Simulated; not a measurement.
# MgNi5Se6: properties of a relaxed candidate, part 2 of 3

Aim: for this structure of MgNi5Se6, compute bands, density of states and charges, tighten the relaxation and test it by its phonons.

DFT PBE, scalar-relativistic, plane waves, PAW. The steps go on from the part before.

### 5 Relaxing to 0.001 eV/Å, on the response runs' mesh and smearing

input.yaml reads:

```yaml
crystal:
  lattice:
    - [3.8704937351, 0.0, 0.0]
    - [0.0, 3.8704937351, 0.0]
    - [0.0, 0.0, 16.1744497413]
  atoms:
    - { symbol: Mg, position: [0.5, 0.5, 0.0] }
    - { symbol: Ni, position: [0.0, 0.0, 0.8160585537] }
    - { symbol: Ni, position: [0.5, 0.5, 0.6577977284] }
    - { symbol: Ni, position: [0.0, 0.0, 0.5] }
    - { symbol: Ni, position: [0.5, 0.5, 0.3422022716] }
    - { symbol: Ni, position: [0.0, 0.0, 0.1839414463] }
    - { symbol: Se, position: [0.5, 0.0, 0.5788106717] }
    - { symbol: Se, position: [0.0, 0.5, 0.4211893283] }
    - { symbol: Se, position: [0.5, 0.0, 0.2632742781] }
    - { symbol: Se, position: [0.0, 0.5, 0.103810927] }
    - { symbol: Se, position: [0.5, 0.0, 0.896189073] }
    - { symbol: Se, position: [0.0, 0.5, 0.7367257219] }
basis:
  ecutwfc: 420
kpoints:
  mp_grid: { grid: [10, 10, 4] }
hamiltonian:
  xc: pbe
scf:
  occupations: { method: fermi_dirac, width: 0.15 }
output:
  forces: true
  stress: true
  eigenvalues: true
  write_density: true
  write_potential: true
  elf: true
  volumetric_format: npy
relax:
  adjacent_minimum: "off"
  f_tol: 0.001
  max_steps: 60
  cell: { stress_tol: 0.01 }
```

The run is started by

```
> dft run input.yaml --threads 4 --pin off --max-ram 8192MiB --backend cpu --events-out ev --progress --plain --runs-dir out
```

Output:

```text
Warning: RAYON_NUM_THREADS=4 ignored (pool sized by the plan → 4); use --threads N
band count auto-derived: 120 (N_el = 196.0; filled up to band 98; 118 by the electrons, moments and atoms)
Engine: dft, x86_64-unknown-linux-gnu
Pseudopotentials: kind: paw
Pseudopotential: Mg, paw, valence charge 10, recommended cutoff 420 eV (normal), Mg.paw
Pseudopotential: Ni, paw, valence charge 18, recommended cutoff 420 eV (normal), Ni.paw
Pseudopotential: Se, paw, valence charge 16, recommended cutoff 420 eV (normal), Se.paw
Functional definition: PBE
  parameter kappa = 0.804
  parameter beta = 0.06672455060314922
  exchange = pbe_x(kappa = kappa, mu = beta*pi^2/3)
  correlation = pbe_c(beta = beta)
Crystal: 12 atoms, lattice volume = 242.305 Å³
Basis set: ecut = 420 eV, 4775 PW (Γ), exchange–correlation on 54×54×240 points (8 copies of the dense FFT grid, shifted against one another)
Bands: 120, of which v1, the nominal top of the filled ones, is band 98 counted from 1 (97 counted from 0)
Symmetry: 8 space group operations
Space group: P-4m2 (ITA 115), of the structure as read, at distance tolerance 6.2e-5 Å
k-points: 63 of 400 (time reversal used)
Non-local potential: Mg, projectors of the file, l = 0: 3, l = 1: 2, l = 2: 1
Non-local potential: Ni, projectors of the file, l = 0: 3, l = 1: 2, l = 2: 3, l = 3: 1
Non-local potential: Se, projectors of the file, l = 0: 2, l = 1: 2, l = 2: 3, l = 3: 1
PAW form: soft (Blöchl's): semilocal exchange-correlation on the pseudo side does not see the compensation charge
PAW one-centre angular grid: Mg, 110 points (default); XC on 64 Gauss nodes
PAW one-centre angular grid: Ni, 590 points (default); XC on 64 Gauss nodes
PAW one-centre angular grid: Se, 590 points (default); XC on 64 Gauss nodes
Initial density: superposition of atomic densities (neutral atoms: chi_scale 0, normalization atom), corrected by the library's trained network
Initial wavefunctions: pseudopotential atomic-orbital guess
Functional: x = pbe(κ = 0.804, μ = 0.2195149727645171), c = pbe(β = 0.06672455060314922)
SCF iter   1: F=—  HF=-63941.196946 eV  |F-HF|=—  |Δ(HF+E_count)|=         —  Δρ=1.09e-2  dr2=6.40e-1  ethr=1.77e-3  ⟨swp⟩=5.2  Hψ=26044  notcnv=0  defer=340
preconditioner: auto → LDOS  [metal: Δε(μ)=0.005 eV  Ē_g=8.936 eV  σ=0.150 eV  W_gap=0.01  n_scr=84 (ndim 8)  ℏωp=22.4 eV  f_vac=0.104  D(μ)=11.69/eV (n_scr^D=102)  β→1.0]
SCF iter   2: F=—  HF=-63941.175729 eV  |F-HF|=—  |Δ(HF+E_count)|=   2.12e-2  Δρ=2.36e-3  dr2=9.04e-3  ethr=3.26e-4  ⟨swp⟩=1.0  Hψ=8694  notcnv=0  defer=365
SCF iter   3: F=—  HF=-63941.179088 eV  |F-HF|=—  |Δ(HF+E_count)|=   3.36e-3  Δρ=2.03e-3  dr2=1.07e-2  ethr=4.61e-6  ⟨swp⟩=2.0  Hψ=13221  notcnv=0  defer=365
SCF iter   4: F=—  HF=-63941.178700 eV  |F-HF|=—  |Δ(HF+E_count)|=   3.88e-4  Δρ=1.60e-3  dr2=6.39e-3  ethr=4.61e-6  ⟨swp⟩=2.0  Hψ=9195  notcnv=0  defer=365
SCF iter   5: F=—  HF=-63941.178486 eV  |F-HF|=—  |Δ(HF+E_count)|=   2.14e-4  Δρ=7.10e-4  dr2=1.28e-3  ethr=3.26e-6  ⟨swp⟩=1.0  Hψ=6990  notcnv=0  defer=365
SCF iter   6: F=—  HF=-63941.178425 eV  |F-HF|=—  |Δ(HF+E_count)|=   6.18e-5  Δρ=2.11e-4  dr2=1.10e-4  ethr=6.53e-7  ⟨swp⟩=1.0  Hψ=6990  notcnv=0  defer=365
SCF iter   7: F=—  HF=-63941.178437 eV  |F-HF|=—  |Δ(HF+E_count)|=   1.21e-5  Δρ=3.55e-5  dr2=3.52e-6  ethr=5.62e-8  ⟨swp⟩=1.4  Hψ=7084  notcnv=0  defer=365
SCF iter   8: F=—  HF=-63941.178146 eV  |F-HF|=—  |Δ(HF+E_count)|=   2.91e-4  Δρ=7.61e-6  dr2=2.45e-7  ethr=1.80e-9  ⟨swp⟩=2.0  Hψ=8146  notcnv=0  defer=365
SCF iter   9: F=—  HF=-63941.178146 eV  |F-HF|=—  |Δ(HF+E_count)|=   1.78e-8  Δρ=7.72e-6  dr2=1.36e-7  ethr=5.10e-11  ⟨swp⟩=13.3  Hψ=56567  notcnv=0
SCF iter  10: F=-63941.178146 eV  HF=-63941.178146 eV  |F-HF|=8.91e-9  |Δ(HF+E_count)|=   8.21e-9  Δρ=2.08e-6  dr2=9.68e-9  ethr=5.10e-11  ⟨swp⟩=7.2  Hψ=44162  notcnv=0
SCF 1 converged in 10 iterations: F = -63941.178146 eV  dr2 = 9.68e-9
relax step   1: F+E_penalty+E_count = -63941.17814615 eV  Δ(F+E_penalty+E_count) = +0.000e0 eV  max|allowed force component| = 3.875e-2 eV/Å  Δτ_max = 0.0000 Å  P = +0.388 GPa  Ω = 242.305 Å³  (10 SCF iters, dr2 threshold 1.00e-7 eV, accepted)
[... 13 lines left out ...]
relax step   2: F+E_penalty+E_count = -63941.17954257 eV  Δ(F+E_penalty+E_count) = -1.396e-3 eV  max|allowed force component| = 1.560e-2 eV/Å  Δτ_max = 0.0031 Å  P = +0.141 GPa  Ω = 243.069 Å³  energy of the carried Pulay correction = -1.042e-4 eV  (6 SCF iters, dr2 threshold 4.31e-7 eV, accepted)
[... 12 lines left out ...]
relax step   3: F+E_penalty+E_count = -63941.17974237 eV  Δ(F+E_penalty+E_count) = -1.998e-4 eV  max|allowed force component| = 1.558e-3 eV/Å  Δτ_max = 0.0018 Å  P = -0.001 GPa  Ω = 243.510 Å³  energy of the carried Pulay correction = -1.641e-4 eV  (7 SCF iters, dr2 threshold 6.10e-8 eV, accepted)
[... 11 lines left out ...]
relax step   4: F+E_penalty+E_count = -63941.17975178 eV  Δ(F+E_penalty+E_count) = -9.417e-6 eV  max|allowed force component| = 1.499e-3 eV/Å  Δτ_max = 0.0002 Å  P = +0.004 GPa  Ω = 243.491 Å³  energy of the carried Pulay correction = -1.615e-4 eV  (7 SCF iters, dr2 threshold 3.47e-10 eV, accepted)
[... 11 lines left out ...]
relax step   5: F+E_penalty+E_count = -63941.17975150 eV  Δ(F+E_penalty+E_count) = +2.831e-7 eV  max|allowed force component| = 3.409e-4 eV/Å  Δτ_max = 0.0006 Å  P = -0.000 GPa  Ω = 243.506 Å³  energy of the carried Pulay correction = -1.636e-4 eV  (8 SCF iters, dr2 threshold 1.40e-10 eV, accepted)
[... 12 lines left out ...]
relax step   6: F+E_penalty+E_count = -63941.17991338 eV  Δ(F+E_penalty+E_count) = -1.619e-4 eV  max|allowed force component| = 3.296e-4 eV/Å  Δτ_max = 0.0000 Å  P = -0.001 GPa  Ω = 243.506 Å³  stress off target by 1.85e-3 GPa  SCF on the basis re-selected at this cell (its energy is not comparable with the rows above)  (9 SCF iters)
basis re-selected at this cell: Δ(F+E_penalty+E_count) = -1.619e-4 eV, ΔP = -0.001 GPa vs the last step (what re-selecting the basis moved, of the pressure what is left beyond the Pulay correction that the steps carried, after the strain that the cell walked since its last selection, with what the two solves' SCF thresholds leave and, on support functions, any second-order correction that the steps lacked; it is no measure of the basis error at this ecutwfc). This SCF's stress stands 1.85e-3 GPa from its target on what of the cell is left free (relax.cell.stress_tol is 1.00e-2 GPa) and its largest allowed force component is 3.30e-4 eV/Å (relax.f_tol is 1.00e-3 eV/Å): within both
SCF converged after 9 iterations
Free energy (F): -63941.179913 eV
Harris-Foulkes:  -63941.179913 eV  (|F-HF|=1.46e-11)
Internal energy: -63940.320384 eV  (E = F + TS)
E sigma→0 (E₀):  -63940.750149 eV
Entropy (-TS):   -0.859529 eV (-71.627 meV/atom)
Fermi energy:    9.118990 eV
--- Per-component energies (eV) ---
  E_band       = -4768.094821
  E_kinetic    = 2197.223145
  E_local      = -43226.226125  (includes V_loc(G=0)·N_el)
  E_nonlocal   = -270.991064
  E_hartree    = 19539.655739
  E_xc         = -1072.017441
  E_vxc        = -1165.179234  (∫ρ·V_xc dr)
  E_paw        = -19932.219629  (= ΣΔE_a)
  E_vpaw       = -1382.232265  (= ΣTr[D̂ρ^β])
  E_aug_tail   = -0.000861  (compensation charges beyond the density's cutoff)
  E_ewald      = -21175.744148
  E_smearing   = -0.859529  (= −TS)
  E_closure    = 0.000000  (closes the sum)
  Σ components = -63941.179913   (vs F -63941.179913, Δ=0.00e0)
--- Forces (eV/Å), atoms counted from 1 ---
  atom   1  Mg     0.00000000     0.00000000     0.00000000
  atom   2  Ni    -0.00000000    -0.00000000     0.00004837
  atom   3  Ni     0.00000000     0.00000000    -0.00018990
  atom   4  Ni    -0.00000000    -0.00000000    -0.00000000
  atom   5  Ni     0.00000000     0.00000000     0.00018990
  atom   6  Ni    -0.00000000    -0.00000000    -0.00004837
  atom   7  Se    -0.00000000    -0.00000000     0.00005707
  atom   8  Se    -0.00000000    -0.00000000    -0.00005707
  atom   9  Se    -0.00000000    -0.00000000     0.00012318
  atom  10  Se    -0.00000000    -0.00000000    -0.00032963
  atom  11  Se    -0.00000000    -0.00000000     0.00032963
  atom  12  Se    -0.00000000    -0.00000000    -0.00012318
  max |Σ_I F_I| component: 3.50e-16 eV/Å
--- Stress (GPa, compression-positive) ---
       -0.000857       0.000000       0.000000
        0.000000      -0.000857      -0.000000
        0.000000      -0.000000      -0.001854
  P = ⅓ Tr σ = -0.0012 GPa (-0.012 kbar)
--- Band table (eV; the first three rows and the last of 63) ---
  k-point 0: bands = ["-93.9772", "-93.9772", "-93.9748", "-93.8743", "-93.8743", "-66.5000", "-54.4283", "-54.4283", "-54.4197", "-54.4197", "-54.4097", "-54.4097", "-54.3360", "-54.3359", "-54.3294", "-54.3294", "-54.3286", "-54.2868", "-54.2868", "-54.2496", "-54.2496", "-38.9307", "-38.9306", "-38.9306", "-38.9302", "-38.9292", "-38.9292", "-38.9245", "-38.9244", "-38.9229", "-38.9226", "-38.9115", "-38.9115", "-38.9110", "-38.9110", "-38.9091", "-38.9091", "-38.9067", "-38.9067", "-38.9016", "-38.9016", "-38.2717", "-38.2717", "-38.2700", "-38.2699", "-38.2343", "-38.2343", "-38.2214", "-38.2214", "-38.2130", "-38.2129", "-33.2666", "-33.2666", "-33.2314", "-5.1495", "-4.8663", "-4.5486", "-4.0994", "-3.9248", "-3.6575", "3.7310", "4.1272", "4.2045", "5.0013", "5.1218", "5.4161", "5.4161", "5.4463", "5.4463", "5.4995", "5.4995", "5.5439", "5.5439", "5.7880", "5.8549", "5.8549", "7.1728", "7.1728", "7.2989", "7.3301", "7.3831", "7.4426", "7.4602", "7.5047", "7.5509", "7.6555", "7.6623", "7.7884", "8.1431", "8.3668", "8.3668", "8.5390", "8.8246", "8.8246", "9.3968", "9.5643", "9.5643", "9.7021", "10.1145", "10.1145", "10.7297", "10.7297", "10.7581", "11.6607", "12.4295", "13.0361", "13.1825", "13.5655", "13.7330", "13.8158", "14.2800", "14.3597", "14.8289", "14.9467", "15.8495", "15.8495", "16.0648", "16.7924", "16.9458", "16.9458"]
[... 3 lines left out ...]
--- Relaxed structure (5 steps of the walk, 5 accepted, 1 SCFs on fresh bases) ---
  F+E_penalty+E_count = -63941.17991338 eV   max|allowed force component| = 3.296e-4 eV/Å   (the final SCF, on the basis selected at the relaxed cell)
  cell:  # Å, volume = 243.5064 Å³
    - [3.880438917091462, 0.0, -3.8860000151815295e-33]
    - [0.0, 3.880438917091462, 0.0]
    - [-1.6239249109292448e-32, 0.0, 16.171436787958132]
  atoms:
    - { symbol: Mg, position: [0.5, 0.5, -2.4962355936820813e-21] }
    - { symbol: Ni, position: [2.732549186137649e-34, 0.0, 0.816238431152856] }
    - { symbol: Ni, position: [0.5, 0.5, 0.6579106486862374] }
    - { symbol: Ni, position: [-3.736157648337355e-34, 0.0, 0.5] }
    - { symbol: Ni, position: [0.5, 0.5, 0.3420893513137625] }
    - { symbol: Ni, position: [-1.2941625066628706e-33, 0.0, 0.1837615688471442] }
    - { symbol: Se, position: [0.5, 0.0, 0.5789942043411382] }
    - { symbol: Se, position: [-8.836484190904185e-34, 0.5, 0.4210057956588617] }
    - { symbol: Se, position: [0.5, 0.0, 0.26314058348846736] }
    - { symbol: Se, position: [-1.696512961812007e-33, 0.5, 0.10353235876963474] }
    - { symbol: Se, position: [0.5, 0.0, 0.8964676412303654] }
    - { symbol: Se, position: [-1.2792930333203987e-34, 0.5, 0.7368594165115327] }
```

Wall time 4.1 min (4 threads of Intel Xeon 6975P-C (Granite Rapids), shared host); peak memory 1.8 GiB.

Relaxation path:

| step | E - E(step 1) (eV/cell) | largest force component (eV/Å) | pressure (GPa) | volume (Å³) |
| --- | --- | --- | --- | --- |
| 1 | 0.0000 | 0.0387 | 0.39 | 242.30 |
| 2 | -0.0014 | 0.0156 | 0.14 | 243.07 |
| 3 | -0.0016 | 0.0016 | 0.00 | 243.51 |
| 4 | -0.0016 | 0.0015 | 0.00 | 243.49 |
| 5 | -0.0016 | 0.0003 | 0.00 | 243.51 |
| 6 | -0.0018 | 0.0003 | 0.00 | 243.51 |

Step 1 is the start. Step 6 repeats the geometry before it on a plane-wave basis chosen anew for that cell, so its energy need not be comparable with the rows above.

|  | before | after | change |
| --- | --- | --- | --- |
| a (Å) | 3.870 | 3.880 | +0.3 % |
| b (Å) | 3.870 | 3.880 | +0.3 % |
| c (Å) | 16.174 | 16.171 | 0.0 % |
| volume (Å³/atom) | 20.19 | 20.29 | +0.5 % |
| shortest distance (Å) | 2.317 | 2.322 | +0.2 % |
| space group (0.01 Å) | P-4m2 | P-4m2 | same |

Forces and stress were held to the start's 8 operations: a distortion of lower symmetry was not tested.

Density in a lattice plane of the grid's cell (edges 3.88 and 16.17 Å, at 0.500 of the third edge), which holds Mg and Ni and Se.

Values in e/Å³, 12 rows by 6 columns:
```
 0.02  0.03  0.06  0.10  0.06  0.03
 0.11  0.07  0.03  0.02  0.03  0.07
29.11  2.05  0.24  0.08  0.24  2.05
 0.33  0.34  2.96 50.50  2.96  0.34
 0.03  0.04  0.11  0.19  0.11  0.04
 0.24  0.14  0.05  0.02  0.05  0.14
41.17  2.54  0.32  0.19  0.32  2.54
 0.16  0.21  2.93 50.50  2.93  0.21
 0.02  0.03  0.07  0.08  0.07  0.03
 0.51  0.28  0.07  0.02  0.07  0.28
18.71  1.72  0.27  0.10  0.27  1.72
 0.10  0.10  1.46 31.42  1.46  0.10
```
Columns run along the first of these edges and rows up along the second, over one cell in 6 and 12 even steps from the bottom left corner. Atoms in the plane (fractional): Mg at (0.50, 1.00), Ni at (0.50, 0.66), Ni at (0.50, 0.34), Se at (1.00, 0.42), Se at (1.00, 0.10), Se at (1.00, 0.74).

ELF in the same plane.

Ten even steps from '0' (0.01) to '9' (0.85):
```
000000
000100
100000
861016
285158
792329
532723
001210
000000
640004
585058
393239
752725
011311
001110
310001
884048
188188
993039
533133
```
Columns run along the first of these edges and rows up along the second, over one cell in 6 and 20 even steps from the bottom left corner. Atoms in the plane (fractional): Mg at (0.50, 1.00), Ni at (0.50, 0.66), Ni at (0.50, 0.34), Se at (1.00, 0.42), Se at (1.00, 0.10), Se at (1.00, 0.74).

Both are smooth fields of the valence electrons: close to the nuclei they are not physical.

Outside the cores ELF peaks at 0.86 on the Se–Mg line, 1.0 Å from Se; 0.80 in the shell around Se, 0.8 Å from Se.

### 6 Phonon dispersion

input.yaml reads:

```yaml
crystal:
  lattice:
    - [3.8804389171, 0.0, 0.0]
    - [0.0, 3.8804389171, 0.0]
    - [0.0, 0.0, 16.171436788]
  atoms:
    - { symbol: Mg, position: [0.5, 0.5, 0.0] }
    - { symbol: Ni, position: [0.0, 0.0, 0.8162384312] }
    - { symbol: Ni, position: [0.5, 0.5, 0.6579106487] }
    - { symbol: Ni, position: [0.0, 0.0, 0.5] }
    - { symbol: Ni, position: [0.5, 0.5, 0.3420893513] }
    - { symbol: Ni, position: [0.0, 0.0, 0.1837615688] }
    - { symbol: Se, position: [0.5, 0.0, 0.5789942043] }
    - { symbol: Se, position: [0.0, 0.5, 0.4210057957] }
    - { symbol: Se, position: [0.5, 0.0, 0.2631405835] }
    - { symbol: Se, position: [0.0, 0.5, 0.1035323588] }
    - { symbol: Se, position: [0.5, 0.0, 0.8964676412] }
    - { symbol: Se, position: [0.0, 0.5, 0.7368594165] }
basis:
  ecutwfc: 420
kpoints:
  mp_grid: { grid: [10, 10, 4] }
hamiltonian:
  xc: pbe
scf:
  occupations: { method: fermi_dirac, width: 0.15 }
output:
  eigenvalues: true
phonons:
  method: dfpt
  qmesh: [2, 2, 1]
  temperatures: { t_max: 1000, t_step: 100 }
  qpath:
    path:
      - [[0.0, 0.0, 0.0], [0.0, 0.5, 0.0], [0.5, 0.5, 0.0], [0.0, 0.0, 0.0], [0.0, 0.0, 0.5], [0.0, 0.5, 0.5], [0.5, 0.5, 0.5], [0.0, 0.0, 0.5]]
      - [[0.0, 0.5, 0.0], [0.0, 0.5, 0.5]]
      - [[0.5, 0.5, 0.0], [0.5, 0.5, 0.5]]
    npoints: 8
```

The run is started by

```
> dft run input.yaml --threads 4 --pin off --max-ram 8192MiB --backend cpu --events-out ev --progress --plain --runs-dir out
```

Output:

```text
Warning: RAYON_NUM_THREADS=4 ignored (pool sized by the plan → 4); use --threads N
band count auto-derived: 120 (N_el = 196.0; filled up to band 98; 118 by the electrons, moments and atoms)
[... 10 set-up lines as earlier in the session ...]
Crystal: 12 atoms, lattice volume = 243.506 Å³
Basis set: ecut = 420 eV, 4807 PW (Γ), exchange–correlation on 54×54×240 points (8 copies of the dense FFT grid, shifted against one another)
Bands: 120, of which v1, the nominal top of the filled ones, is band 98 counted from 1 (97 counted from 0)
[... 1 set-up line as earlier in the session ...]
k-points: 63 of 400 (time reversal used)
[... 10 set-up lines as earlier in the session ...]
SCF iter   1: F=—  HF=-63941.198419 eV  |F-HF|=—  |Δ(HF+E_count)|=         —  Δρ=1.08e-2  dr2=6.24e-1  ethr=1.77e-3  ⟨swp⟩=5.2  Hψ=26026  notcnv=0  defer=343
preconditioner: auto → LDOS  [metal: Δε(μ)=0.002 eV  Ē_g=8.907 eV  σ=0.150 eV  W_gap=0.00  n_scr=84 (ndim 8)  ℏωp=22.3 eV  f_vac=0.106  D(μ)=11.79/eV (n_scr^D=102)  β→1.0]
SCF iter   2: F=—  HF=-63941.177549 eV  |F-HF|=—  |Δ(HF+E_count)|=   2.09e-2  Δρ=2.37e-3  dr2=9.34e-3  ethr=3.19e-4  ⟨swp⟩=1.0  Hψ=8694  notcnv=0  defer=373
SCF iter   3: F=—  HF=-63941.180808 eV  |F-HF|=—  |Δ(HF+E_count)|=   3.26e-3  Δρ=2.00e-3  dr2=1.05e-2  ethr=4.77e-6  ⟨swp⟩=2.0  Hψ=13217  notcnv=0  defer=373
SCF iter   4: F=—  HF=-63941.180438 eV  |F-HF|=—  |Δ(HF+E_count)|=   3.69e-4  Δρ=1.61e-3  dr2=6.52e-3  ethr=4.77e-6  ⟨swp⟩=2.0  Hψ=9164  notcnv=0  defer=373
SCF iter   5: F=—  HF=-63941.180231 eV  |F-HF|=—  |Δ(HF+E_count)|=   2.07e-4  Δρ=7.20e-4  dr2=1.32e-3  ethr=3.32e-6  ⟨swp⟩=1.0  Hψ=6996  notcnv=0  defer=373
SCF iter   6: F=—  HF=-63941.180173 eV  |F-HF|=—  |Δ(HF+E_count)|=   5.86e-5  Δρ=2.15e-4  dr2=1.15e-4  ethr=6.72e-7  ⟨swp⟩=1.0  Hψ=6996  notcnv=0  defer=373
SCF iter   7: F=—  HF=-63941.180179 eV  |F-HF|=—  |Δ(HF+E_count)|=   6.33e-6  Δρ=3.52e-5  dr2=3.49e-6  ethr=5.85e-8  ⟨swp⟩=1.4  Hψ=7106  notcnv=0  defer=373
SCF iter   8: F=—  HF=-63941.179913 eV  |F-HF|=—  |Δ(HF+E_count)|=   2.65e-4  Δρ=7.14e-6  dr2=2.28e-7  ethr=1.78e-9  ⟨swp⟩=2.0  Hψ=7905  notcnv=0  defer=373
SCF iter   9: F=—  HF=-63941.179913 eV  |F-HF|=—  |Δ(HF+E_count)|=   1.84e-8  Δρ=7.90e-6  dr2=1.48e-7  ethr=1.16e-10  ⟨swp⟩=2.0  Hψ=9211  notcnv=0  defer=373
SCF iter  10: F=—  HF=-63941.179913 eV  |F-HF|=—  |Δ(HF+E_count)|=   8.38e-9  Δρ=2.15e-6  dr2=9.09e-9  ethr=7.55e-11  ⟨swp⟩=1.0  Hψ=6996  notcnv=0  defer=373
SCF iter  11: F=—  HF=-63941.179913 eV  |F-HF|=—  |Δ(HF+E_count)|=  2.55e-10  Δρ=4.38e-7  dr2=2.27e-10  ethr=4.64e-12  ⟨swp⟩=2.0  Hψ=8602  notcnv=0  defer=373
SCF iter  12: F=—  HF=-63941.179913 eV  |F-HF|=—  |Δ(HF+E_count)|=  7.28e-12  Δρ=1.99e-7  dr2=1.07e-10  ethr=1.00e-12  ⟨swp⟩=1.2  Hψ=7129  notcnv=0  defer=373
SCF iter  13: F=—  HF=-63941.179913 eV  |F-HF|=—  |Δ(HF+E_count)|=  1.46e-11  Δρ=1.29e-7  dr2=3.73e-11  ethr=1.00e-12  ⟨swp⟩=1.0  Hψ=6996  notcnv=0  defer=373
SCF iter  14: F=-63941.179913 eV  HF=-63941.179913 eV  |F-HF|=7.28e-12  |Δ(HF+E_count)|=  1.46e-11  Δρ=4.68e-8  dr2=4.67e-12  ethr=1.00e-12  ⟨swp⟩=10.3  Hψ=42978  notcnv=0
SCF 1 converged in 14 iterations: F = -63941.179913 eV  dr2 = 4.67e-12
phonons: the bands overlap, so this run is a metal and interpolates without the dipole-dipole term. If the crystal is really an insulator or semiconductor, its LO-TO splitting is missing
NSCF: frozen V_eff on 63 k-points
WARN: eigensolver did not converge (k=59): 1 band(s) unlocked after 20 sweeps at ethr=5.32e-12 eV (storage-precision floor; scheduled 1.00e-12 eV) (lowest unlocked band 119, counted from 0; max residual 4.39e-5 eV among the unlocked bands, 4.39e-5 eV over every band; other slots of this pass that fall short are told together in one closing line; warning suppressed until the next SCF loop or pass starts)
WARN: eigensolver did not converge in 2 slots of this pass, the one above among them; of largest residual over every band (k=62): 1 band(s) unlocked (lowest unlocked band 119, counted from 0; max residual 1.43e-2 eV among the unlocked bands, 1.43e-2 eV over every band); of lowest unlocked band (k=59): band 119
NSCF: frozen V_eff on 108 k-points
DFPT response loops at q = (0, 0, 0) (fractional): preconditioner auto → Kerker (q_TF=auto, 2.631 Å⁻¹) (partly filled bands, converged f_vac=0.103); β = 1.00, the filter's whole step (`scf.mixing.beta` (0.50) is not read by the response loops under this deck's `scf.mixing.preconditioner`; to damp them name `kerker` or `kerker_dos`, under which they read `scf.mixing.beta`, and type it under 1.00, their step now; both keys bind the ground state too); Broyden in place of MSR1
NSCF: frozen V_eff on 216 k-points
DFPT response loops at q = (0, -0.5, 0) (fractional): mixed as the last ones told, above
phonons.qmesh, q = [0.0000, -0.5000, 0.0000]: its response loops start from zero, take more passes and end by a threshold: the memory limit or budget leaves too little room for the subspace of the ground state's own states beside the solves, or none could be made (phonons.method)
```

It took 47 min on 4 threads of Intel Xeon 6975P-C (Granite Rapids), shared host.

Time ran out before the run ended; nothing from it is used below.

(Continued in part 3 of 3.)
